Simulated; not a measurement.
# LiCl: properties of a relaxed candidate, part 2 of 3

This session takes a relaxed cell of LiCl and sets out to repeat the electronic structure at other levels of theory.

unnamed code; DFT PBE, scalar-relativistic, plane waves, PAW. Earlier steps stand in the parts before.

### Step 5. Levels beside the edges (r2SCAN)

File input.yaml:

```yaml
crystal:
  lattice:
    - [5.4018626351, 3.1187668465, 1.2364890186]
    - [-5.4018626351, 3.1187668465, 1.2364890186]
    - [0.0, -6.2375336931, 1.2364890184]
  atoms:
    - { symbol: Li, position: [0.7991333562, 0.1864739082, 0.7991333562] }
    - { symbol: Li, position: [0.1864739082, 0.7991333562, 0.7991333562] }
    - { symbol: Li, position: [0.7991333562, 0.7991333562, 0.1864739082] }
    - { symbol: Cl, position: [0.1929445374, 0.1929445374, 0.8293703045] }
    - { symbol: Cl, position: [0.8293703045, 0.1929445374, 0.1929445374] }
    - { symbol: Cl, position: [0.1929445374, 0.8293703045, 0.1929445374] }
basis:
  ecutwfc: 500
kpoints:
  mp_grid: { grid: [6, 6, 6] }
hamiltonian:
  xc: r2scan
scf:
  occupations: { method: gaussian, width: 0.02 }
output:
  forces: false
  stress: false
  eigenvalues: true
  eigenstates:
    kpoints:
      - [0.0, 0.0, 0.0]
      - [0.017194663, -0.017194663, 0.0]
      - [-0.017194663, 0.017194663, 0.0]
      - [0.009927343, 0.009927343, -0.019854686]
      - [-0.009927343, -0.009927343, 0.019854686]
      - [0.003935867, 0.003935867, 0.003935867]
      - [-0.003935867, -0.003935867, -0.003935867]
      - [0.019178154, -0.005138771, -0.014039383]
      - [-0.019178154, 0.005138771, 0.014039383]
      - [0.014941541, -0.009375385, 0.002783078]
      - [-0.014941541, 0.009375385, -0.002783078]
      - [0.00980277, 0.00980277, -0.011256305]
      - [-0.00980277, -0.00980277, 0.011256305]
      - [0.017931271, -0.001923415, -0.009190735]
      - [-0.017931271, 0.001923415, 0.009190735]
      - [0.0, 0.0, 0.0]
      - [0.017194663, -0.017194663, 0.0]
      - [-0.017194663, 0.017194663, 0.0]
      - [0.009927343, 0.009927343, -0.019854686]
      - [-0.009927343, -0.009927343, 0.019854686]
      - [0.003935867, 0.003935867, 0.003935867]
      - [-0.003935867, -0.003935867, -0.003935867]
      - [0.019178154, -0.005138771, -0.014039383]
      - [-0.019178154, 0.005138771, 0.014039383]
      - [0.014941541, -0.009375385, 0.002783078]
      - [-0.014941541, 0.009375385, -0.002783078]
      - [0.00980277, 0.00980277, -0.011256305]
      - [-0.00980277, -0.00980277, 0.011256305]
      - [0.017931271, -0.001923415, -0.009190735]
      - [-0.017931271, 0.001923415, 0.009190735]
    e_range: [-7.871193, 7.871193]
checkpoint:
  read: start.run
  write: ck
  compress: false
  write_wavefunctions: false
  write_every: 100000
```

Launch:

```
dft run input.yaml --threads 1 --pin off --max-ram 2560MiB --backend cpu --events-out ev --progress --plain --runs-dir out
```

Output:

```text
Warning: RAYON_NUM_THREADS=1 ignored (pool sized by the plan → 1); use --threads N
Engine: dft, aarch64-unknown-linux-gnu
Pseudopotentials: kind: paw
Pseudopotential: Li, paw, valence charge 3, recommended cutoff 500 eV (meta_gga), Li.paw
Pseudopotential: Cl, paw, valence charge 7, recommended cutoff 500 eV (meta_gga), Cl.paw
Functional definition: r2SCAN
  parameter k0 = 0.174
  parameter k1 = 0.065
  parameter a1 = 4.9479
  exchange = r2scan_x(k0 = k0, k1 = k1, a1 = a1)
  correlation = r2scan_c
Crystal: 6 atoms, lattice volume = 124.988 Å³
Basis set: ecut = 500 eV, 3167 PW (Γ), exchange–correlation on 192×192×192 points (64 copies of the dense FFT grid, shifted against one another)
Bands: 21, of which v1, the nominal top of the filled ones, is band 15 counted from 1 (14 counted from 0)
Symmetry: 6 space group operations
Space group: R3m (ITA 160), of the structure as read, at distance tolerance 5.0e-5 Å
k-points: 32 of 216 (time reversal used)
Non-local potential: Li, projectors of the file, l = 0: 3, l = 1: 2, l = 2: 1
Non-local potential: Cl, projectors of the file, l = 0: 2, l = 1: 2, l = 2: 2
PAW form: soft (Blöchl's): semilocal exchange-correlation on the pseudo side does not see the compensation charge
PAW frozen core: Cl, regenerated for the run's functional (the file was generated under x = pbe(κ = 0.804, μ = 0.2195149727645171), c = pbe(β = 0.06672455060314922))
PAW one-centre angular grid: Li, 302 points (default); XC on 327 of its mesh's 2665 points in the sphere
PAW one-centre angular grid: Cl, 302 points (default); XC on 160 Gauss nodes
Initial density: read from a saved state, or passed on in memory by an earlier SCF of this step, an earlier step, the calling program or the single point that the run made first
Stability of the state it starts from, as read at its close in the unpolarized treatment: not read negative (Ritz values of 1 − χ₀K, real part plus size of imaginary part, from 0.96 to 1.3, by its mixing steps under the symmetry group of the SCF that read it)
Initial wavefunctions: pseudopotential atomic-orbital guess
Functional: x = r2scan, c = r2scan; τ floored in thin density (d = 2e-4 eV/Å³)
iter 1 solved again at ethr=2.95e-7 eV; its pass at ethr=3.10e-3 eV (dr2=8.85e-5 eV) is discarded
SCF iter   1: F=—  HF=-3878.109524 eV  |F-HF|=—  |Δ(HF+E_count)|=         —  Δρ=2.06e-6  dr2=4.29e-9  dr2_τ=3.58e-10  ethr=2.95e-7  ⟨swp⟩=3.3  Hψ=5386  notcnv=0
eigensolver tolerance schedule: the retry pair's looser diagonalisation over-reported the residual by 20645.36 of it (diagonalisation noise at an unbounded share of the residual, at the tolerance the schedule requests for it); recorded, not acted on — ethr = c·dr2/N_el stays at c = 1.0e-1
preconditioner: auto → Resta (q_TF=auto, 2.151 Å⁻¹)  ε∞=2.5  [insulator: Δε(μ)=6.371 eV  Ē_g=13.227 eV  σ=0.020 eV  W_gap=1.00  n_scr=18 (ndim 8)  ℏωp=16.3 eV  f_vac=0.066  D(μ)=0.00/eV (n_scr^D=0)  ε∞_Penn≈2.5]
SCF iter   2: F=-3878.109524 eV  HF=-3878.109524 eV  |F-HF|=1.90e-9  |Δ(HF+E_count)|=   2.18e-9  Δρ=1.15e-6  dr2=1.42e-9  dr2_τ=1.11e-10  ethr=1.43e-11  ⟨swp⟩=6.2  Hψ=2467  notcnv=0
SCF 1 converged in 2 iterations: F = -3878.109524 eV  dr2 = 1.42e-9
NSCF: frozen V_eff on 30 k-points
SCF converged after 2 iterations
Free energy (F): -3878.109524 eV
Harris-Foulkes:  -3878.109524 eV  (|F-HF|=1.90e-9)
Internal energy: -3878.109524 eV  (E = F + TS)
E sigma→0 (E₀):  -3878.109524 eV
Fermi energy:    2.629416 eV
--- Per-component energies (eV) ---
  E_band       = -378.994506
  E_kinetic    = 549.692403
  E_local      = -1214.802158  (includes V_loc(G=0)·N_el)
  E_nonlocal   = -14.808834
  E_hartree    = 381.186195
  E_xc         = -345.431081
  E_vxc        = -451.809975  (∫ρ·V_xc dr)
  E_paw        = -2065.443760  (= ΣΔE_a)
  E_vpaw       = -34.202988  (= ΣTr[D̂ρ^β])
  E_aug_tail   = -0.000174  (compensation charges beyond the density's cutoff)
  E_vtau       = 24.564661  (kinetic-family band-sum trace: ∫τ·v_τ [+ j·A + Jᵃ·Aᵃ] dr)
  E_ewald      = -1168.092895
  E_core_change = -0.409220  (= ΣΔE_core)
  E_smearing   = -0.000000  (= −TS)
  E_closure    = 0.000000  (closes the sum)
  Σ components = -3878.109524   (vs F -3878.109524, Δ=0.00e0)
--- Band table (eV; the first three rows and the last of 32) ---
  k-point 0: bands = ["-44.9227", "-44.9205", "-44.9205", "-13.9758", "-13.5807", "-13.5807", "-2.7038", "-2.0234", "-2.0234", "-1.8431", "-0.9176", "-0.9176", "-0.5834", "-0.5562", "-0.5562", "5.8150", "8.9348", "8.9348", "9.2063", "10.1834", "10.3089"]
  k-point 1: bands = ["-44.9224", "-44.9204", "-44.9204", "-13.9095", "-13.5598", "-13.5493", "-2.5716", "-2.0686", "-1.9533", "-1.7482", "-1.2813", "-1.1962", "-1.0077", "-0.6490", "-0.6458", "6.3803", "8.7682", "9.2352", "9.3497", "9.7869", "10.1541"]
  k-point 2: bands = ["-44.9216", "-44.9204", "-44.9201", "-13.7571", "-13.5321", "-13.4851", "-2.3013", "-2.2172", "-2.1574", "-1.9472", "-1.6772", "-1.5146", "-1.2438", "-0.8375", "-0.8124", "7.1700", "8.2456", "8.4859", "8.8387", "9.1561", "10.6195"]
  k-point 31: bands = ["-44.9210", "-44.9210", "-44.9197", "-13.6056", "-13.6056", "-13.4386", "-2.5079", "-2.5079", "-2.3548", "-1.7666", "-1.6580", "-1.6580", "-0.9975", "-0.9975", "-0.7914", "7.2720", "7.2720", "7.4150", "9.8082", "9.8082", "10.6714"]
```

Run time: 24 s. Hardware: 1 thread of Arm Neoverse V1, shared host; peak memory 0.66 GiB.

The search puts the valence top at k = (0.000, 0.000, 0.000) and the conduction bottom at (0.000, 0.000, 0.000), 6.37 eV apart.

Effective masses from the curvature, by central differences over 0.02 1/Å, in electron masses along Cartesian directions (n/a: flat, of the wrong sign, or not an extremum):

```csv
carrier,band,x,y,z,[110],[101],[011],[111]
hole,15,3.80,3.79,3.56,3.80,3.97,5.91,3.04
hole,14,0.78,0.78,3.56,0.78,1.25,1.14,1.13
hole,13,8.30,8.30,0.57,8.30,1.06,1.06,1.50
electron,16,0.53,0.53,0.51,0.53,0.52,0.52,0.52
```

### Step 6. Level of theory: HSE06

File input.yaml:

```yaml
crystal:
  lattice:
    - [5.4018626351, 3.1187668465, 1.2364890186]
    - [-5.4018626351, 3.1187668465, 1.2364890186]
    - [0.0, -6.2375336931, 1.2364890185]
  atoms:
    - { symbol: Li, position: [0.7991333562, 0.1864739082, 0.7991333562] }
    - { symbol: Li, position: [0.1864739082, 0.7991333562, 0.7991333562] }
    - { symbol: Li, position: [0.7991333562, 0.7991333562, 0.1864739082] }
    - { symbol: Cl, position: [0.1929445374, 0.1929445374, 0.8293703045] }
    - { symbol: Cl, position: [0.8293703045, 0.1929445374, 0.1929445374] }
    - { symbol: Cl, position: [0.1929445374, 0.8293703045, 0.1929445374] }
basis:
  ecutwfc: 420
kpoints:
  mp_grid: { grid: [6, 6, 6] }
  band_path:
    path:
      - [[0.0, 0.0, 0.0], [0.5, 0.0, 0.0], [0.5, -0.5, 0.5], [0.19286438, -0.80713562, 0.19286438]]
      - [[0.19286438, 0.19286438, 0.19286438], [0.0, 0.0, 0.0], [0.5, -0.5, 0.0]]
    npoints: 4
hamiltonian:
  xc: hse06
scf:
  occupations: { method: gaussian, width: 0.02 }
output:
  forces: true
  stress: true
  eigenvalues: true
  populations: true
  dos: { projected: true, de: 0.02 }
  bader: false
  write_density: true
  write_potential: true
  elf: true
  volumetric_format: npy
```

Launch:

```
dft run input.yaml --threads 1 --pin off --max-ram 2560MiB --backend cpu --events-out ev --progress --plain --runs-dir out
```

Output:

```text
Warning: output.stress: scf.convergence.dr2_threshold = 1e-7 eV (the SCF's general default) is looser than the 6e-10 eV advised for a printed stress (1e-10 eV for each atom of the cell: 6). What an SCF threshold leaves in a stress goes as its square root, and in the free energy as the threshold itself, and one threshold admits the most on a small cell: of the crystals measured, under no hybrid functional and no lock of the moments, on runs that ended without the residual-converged pass, on stresses that held no estimate of that error, the worst erred by over 100 MPa in a component at 1e-7 eV an atom and by under 5 at 1e-10. Set scf.convergence.dr2_threshold to 6e-10 eV or tighter. The threshold is an SCF's pass mark: one that does not reach it within its budget of iterations ends unconverged, or closes short of it on a stop that the run arms, and scf.convergence.dr2_threshold's page says what that costs each kind of run
Warning: output.stress: scf.exx.energy_threshold = 1e-6 eV is looser than the 6e-8 eV advised for a stress under a hybrid functional (1e-8 eV for each atom of the cell: 6). Every SCF of the exchange loop can meet its threshold on dr2 while the loop round them stops early: no threshold on dr2 bounds what that leaves in the stress. Set scf.exx.energy_threshold to 6e-8 eV or tighter. The threshold is the loop's pass mark: a loop that does not reach it within its budget of cycles ends unconverged, and scf.exx.energy_threshold's page has the law
Warning: RAYON_NUM_THREADS=1 ignored (pool sized by the plan → 1); use --threads N
Engine: dft, aarch64-unknown-linux-gnu
Pseudopotentials: kind: paw
Pseudopotential: Li, paw, valence charge 3, recommended cutoff 420 eV (normal), Li.paw
Pseudopotential: Cl, paw, valence charge 7, recommended cutoff 420 eV (normal), Cl.paw
Functional definition: HSE06
  parameter a = 0.25
  parameter omega = 0.11/bohr
  exchange = pbe_x - a*pbe_x_sr(omega) + a*exact_x_sr(omega)
  correlation = pbe_c
Crystal: 6 atoms, lattice volume = 124.988 Å³
Basis set: ecut = 420 eV, 2441 PW (Γ), exchange–correlation on 90×90×90 points (8 copies of the dense FFT grid, shifted against one another)
Bands: 21, of which v1, the nominal top of the filled ones, is band 15 counted from 1 (14 counted from 0)
Symmetry: 6 space group operations
Space group: R3m (ITA 160), of the structure as read, at distance tolerance 5.0e-5 Å
k-points: 32 of 216 (time reversal used)
Non-local potential: Li, projectors of the file, l = 0: 3, l = 1: 2, l = 2: 1
Non-local potential: Cl, projectors of the file, l = 0: 2, l = 1: 2, l = 2: 2
PAW form: soft (Blöchl's): semilocal exchange-correlation on the pseudo side does not see the compensation charge
PAW frozen core: Cl, regenerated for the run's functional, and the local potential with it (the file was generated under x = pbe(κ = 0.804, μ = 0.2195149727645171), c = pbe(β = 0.06672455060314922))
PAW one-centre angular grid: Li, 110 points (default); XC on 96 Gauss nodes
PAW one-centre angular grid: Cl, 110 points (default); XC on 64 Gauss nodes
Initial density: superposition of atomic densities (neutral atoms: chi_scale 0, normalization atom), corrected by the library's trained network
Initial wavefunctions: pseudopotential atomic-orbital guess
Functional: x = pbe(κ = 0.804, μ = 0.2195149727645171), c = pbe(β = 0.06672455060314922), warm-up for x = pbe(κ = 0.804, μ = 0.2195149727645171) + 0.25 (exact − pbe) at short range (hse, ω = 0.20786987370883472 Å⁻¹), c = pbe(β = 0.06672455060314922); HSE06 as pw.x's `hse` composes it (authors' and Libxc's form: `xc: wpbeh`)
SCF iter   1: F=—  HF=-3863.396917 eV  |F-HF|=—  |Δ(HF+E_count)|=         —  Δρ=6.82e-4  dr2=6.33e-4  ethr=1.77e-3  ⟨swp⟩=2.0  Hψ=4997  notcnv=0
preconditioner: auto → none  [insulator: Δε(μ)=5.718 eV  Ē_g=12.379 eV  σ=0.020 eV  W_gap=1.00  n_scr=18 (ndim 8)  ℏωp=16.3 eV  f_vac=0.066  D(μ)=0.00/eV (n_scr^D=0)]
iter 2 solved again at ethr=6.47e-8 eV; its pass at ethr=2.11e-6 eV (dr2=1.94e-5 eV) is discarded
SCF iter   2: F=-3863.396573 eV  HF=-3863.396607 eV  |F-HF|=3.31e-5  |Δ(HF+E_count)|=   3.11e-4  Δρ=1.74e-4  dr2=1.89e-5  ethr=6.47e-8  ⟨swp⟩=2.5  Hψ=3151  notcnv=0  defer=14
SCF 1 stopped early in 2 iterations: F = -3863.396573 eV  dr2 = 1.89e-5
Initial density: handed on by an earlier stage of this run
Initial wavefunctions: those handed on with the density
Functional: x = pbe(κ = 0.804, μ = 0.2195149727645171) + 0.25 (exact − pbe) at short range (hse, ω = 0.20786987370883472 Å⁻¹), c = pbe(β = 0.06672455060314922); HSE06 as pw.x's `hse` composes it (authors' and Libxc's form: `xc: wpbeh`)
Exchange kernel: α = 0.2500, screened, ω = 0.2079 Å⁻¹, Wigner–Seitz truncation, v(0) = 1046.7833 eV·Å³, q-mesh 6×6×6, nearest image of the exchange supercell L = 22.26 Å, pair-density grid 24×24×24, without the augmentation charges, whose exchange is taken in its separable form (sized by the pseudopotential files, 24×40×40 at the most), smooth part of the exact exchange by density-matrix convolution
Frozen-core exchange: fock
SCF iter   1: F=—  HF=-3865.938126 eV  |F-HF|=—  |Δ(HF+E_count)|=         —  Δρ=2.74e-3  dr2=5.74e-3  ethr=6.31e-7  ⟨swp⟩=10.9  Hψ=3761  notcnv=0
preconditioner: auto → none  [insulator: Δε(μ)=7.023 eV  Ē_g=14.147 eV  σ=0.020 eV  W_gap=1.00  n_scr=18 (ndim 8)  ℏωp=16.3 eV  f_vac=0.066  D(μ)=0.00/eV (n_scr^D=0)]
SCF iter   2: F=—  HF=-3865.936489 eV  |F-HF|=—  |Δ(HF+E_count)|=   1.64e-3  Δρ=1.28e-3  dr2=1.61e-3  ethr=6.31e-7  ⟨swp⟩=3.0  Hψ=1632  notcnv=0
SCF iter   3: F=—  HF=-3865.936125 eV  |F-HF|=—  |Δ(HF+E_count)|=   3.65e-4  Δρ=7.71e-5  dr2=3.12e-4  ethr=6.31e-7  ⟨swp⟩=3.0  Hψ=1817  notcnv=0
SCF iter   4: F=—  HF=-3865.939668 eV  |F-HF|=—  |Δ(HF+E_count)|=   3.54e-3  Δρ=2.01e-4  dr2=5.52e-5  ethr=4.20e-8  ⟨swp⟩=4.1  Hψ=2209  notcnv=0
SCF iter   5: F=—  HF=-3865.939656 eV  |F-HF|=—  |Δ(HF+E_count)|=   1.16e-5  Δρ=3.73e-5  dr2=3.10e-6  ethr=4.20e-8  ⟨swp⟩=3.0  Hψ=1651  notcnv=0
SCF iter   6: F=-3865.939686 eV  HF=-3865.939686 eV  |F-HF|=9.59e-8  |Δ(HF+E_count)|=   3.04e-5  Δρ=2.19e-5  dr2=6.79e-7  ethr=2.21e-9  ⟨swp⟩=4.6  Hψ=2472  notcnv=0  defer=4
SCF 2 stopped early in 6 iterations: F = -3865.939686 eV  dr2 = 6.79e-7
  Residual-converged pass: ⟨swp⟩=2.7  Hψ=1196  notcnv=0  max |occ|·‖R‖ = 6.5e-6 eV (tolerance 6.7e-6 eV)  dr2=6.79e-7  dr2_onsite=5.27e-8  max |Δocc| = 0.0e0
hybrid outer 1: dexx = +3.777e-3 eV, tail = 8.44e-6 eV
Exchange kernel: α = 0.2500, screened, ω = 0.2079 Å⁻¹, Wigner–Seitz truncation, v(0) = 1046.7833 eV·Å³, q-mesh 6×6×6, nearest image of the exchange supercell L = 22.26 Å, pair-density grid 24×24×24, without the augmentation charges, whose exchange is taken in its separable form (sized by the pseudopotential files, 24×40×40 at the most), smooth part of the exact exchange by density-matrix convolution
Frozen-core exchange: fock
SCF iter   1: F=—  HF=-3865.939707 eV  |F-HF|=—  |Δ(HF+E_count)|=         —  Δρ=1.57e-5  dr2=2.13e-7  ethr=1.41e-7  ⟨swp⟩=6.7  Hψ=1708  notcnv=0
preconditioner: auto → none  [insulator: Δε(μ)=7.042 eV  Ē_g=14.148 eV  σ=0.020 eV  W_gap=1.00  n_scr=18 (ndim 8)  ℏωp=16.3 eV  f_vac=0.069  D(μ)=0.00/eV (n_scr^D=0)]
SCF iter   2: F=—  HF=-3865.939707 eV  |F-HF|=—  |Δ(HF+E_count)|=   2.83e-8  Δρ=6.92e-6  dr2=1.89e-8  ethr=5.37e-10  ⟨swp⟩=3.8  Hψ=1663  notcnv=0
SCF iter   3: F=-3865.939707 eV  HF=-3865.939707 eV  |F-HF|=2.35e-10  |Δ(HF+E_count)|=   3.87e-8  Δρ=8.86e-7  dr2=7.68e-10  ethr=5.09e-11  ⟨swp⟩=4.2  Hψ=1796  notcnv=0  defer=26
SCF 3 converged in 3 iterations: F = -3865.939707 eV  dr2 = 7.68e-10
  Residual-converged pass: ⟨swp⟩=3.0  Hψ=1450  notcnv=0  max |occ|·‖R‖ = 7.2e-7 eV (tolerance 7.7e-7 eV)  dr2=7.92e-10  dr2_onsite=3.98e-11  max |Δocc| = 0.0e0
```

Run time: 37 min. Hardware: 1 thread of Arm Neoverse V1, shared host.

The run hit its time limit, so its numbers aren't used.

[end of part 2 of 3]
